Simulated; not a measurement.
# SrO (P6_3mc): cleavage or sliding curve from a Python script

The task is a cleavage or sliding curve, for SrO (P6_3mc).

Program: an electronic-structure code, driven from Python. Level of theory: DFT r2SCAN, plane waves, PAW. These are calculated values, not measurements.

### 1 The structure

The structure is hexagonal, space group P6_3mc (No. 186). The conventional cell has a = 4.275 Å, b = 4.275 Å, c = 5.156 Å, α = 90.00°, β = 90.00°, γ = 120.00°. Around Sr (site symmetry 3m) lie 5 O at 2.47 to 2.58 Å. O (site symmetry 3m) has 5 Sr at 2.47 to 2.58 Å as nearest neighbours.

No structure file is read: the coordinates are typed or built in the script.

### 2 The script

Input file cleave_sro.py:

```python
"""Cleavage curve of SrO."""

import dft as az
import numpy as np

VECTORS = np.array([
    [4.27546627, 0.0, 0.0],
    [-2.13773313, 3.7026624, 0.0],
    [0.0, 0.0, 5.15559499],
])
SITES = [
    ("Sr", [1 / 3, 2 / 3, 0.9381277]),
    ("Sr", [2 / 3, 1 / 3, 0.4381277]),
    ("O", [1 / 3, 2 / 3, 0.4368723]),
    ("O", [2 / 3, 1 / 3, 0.9368723]),
]


def crystal_on(cell):
    crystal = az.Crystal(lattice=az.Lattice.of(cell))
    for symbol, position in SITES:
        crystal = crystal.atom(symbol, position)
    return crystal

block = crystal_on(VECTORS).supercell(1, 1, 1).resolved()
cell0 = np.array(block.lattice.vectors)
xyz = np.array([site.position for site in block.sites]) @ cell0
normal = np.cross(cell0[0], cell0[1])
area = np.linalg.norm(normal)
normal *= np.sign(normal @ cell0[2]) / area
# the atoms stay where they are; only the third vector changes
energies = []
for amount in [0, 0.25, 0.5, 1.0, 2.0, 3.0]:
    cell = cell0.copy()
    cell[2] += amount * normal
    moved = az.Crystal(lattice=az.Lattice.of(cell))
    for site, fraction in zip(block.sites, xyz @ np.linalg.inv(cell)):
        moved = moved.atom(site.symbol, fraction)
    calc = moved.calculation()
    calc = calc.functional(az.Functional.R2SCAN)
    calc = calc.basis(600)
    calc = calc.occupations(az.OccupationsMethod.COLD, width=0.1)
    calc = calc.kpoints(4, 4, 3)
    energies.append(calc.run(threads=1).report["free_energy_ev"])
    print(f"gap {amount:4.2f} A: {(energies[-1] - energies[0]) / area * 16.02177:8.4f} J/m^2")
```

### 3 Running it

Started as:

```console
$ python cleave_sro.py
```

Log:

```text
gap 0.00 A:   0.0000 J/m^2
gap 0.25 A:   0.1163 J/m^2
gap 0.50 A:   0.3199 J/m^2
gap 1.00 A:   0.6829 J/m^2
gap 2.00 A:   1.0215 J/m^2
gap 3.00 A:   1.1080 J/m^2
```

Wall time 34 s (1 thread of AMD EPYC 7R43 (Zen 3), shared host); peak memory 0.68 GiB.

### 4 What the script built

Run 6 starts from these 4 atoms:

```xyz
4
Lattice="4.275 0.000 0.000 -2.138 3.703 0.000 0.000 0.000 8.156" Properties=species:S:1:pos:R:3 pbc="T T T"
Sr    0.000    2.468    4.837
Sr    2.138    1.234    2.259
O     0.000    2.468    2.252
O     2.138    1.234    4.830
```

Lines on the test bed's own set-up are left out of the output.

### 5 What each run gave

The 6 runs, in the order started:

| run | space group | c (Å) | energy from run 1 (meV/atom) | SCF cycles | CPU time (s) |
| --- | --- | --- | --- | --- | --- |
| 1 | P6_3mc | 5.156 | 0.00 | 7 | 4.1 |
| 2 | P3m1 | 5.406 | 28.72 | 8 | 4.8 |
| 3 | P3m1 | 5.656 | 79.02 | 7 | 4.6 |
| 4 | P3m1 | 6.156 | 168.68 | 8 | 5.6 |
| 5 | P3m1 | 7.156 | 252.32 | 9 | 5.8 |
| 6 | P3m1 | 8.156 | 273.70 | 8 | 6.8 |

### 6 Results

| quantity | value |
| --- | --- |
| highest energy per area in the scan | 1.108 J/m² |
| runs compared | 6 |
| range of energy | 273.70 meV/atom |
| lowest point, c (Å) | 5.156 |

The energy per area reaches 1.108 J/m², and is still rising at the last point. The blocks are rigid and only a cell or so thick: relaxation and thickness would change it. The lowest point is at the first value of the scan; the highest lies 273.7 meV/atom above it. What to keep in mind:
- Within a few hundredths of an angstrom the cell has the higher group P6_3/mmc; the lower one is a small distortion.
- The structure comes from a database of computed cells and needn't be a stable or known phase.
- The atoms are held rigidly, so these energies lie above those of relaxed faces or faults.
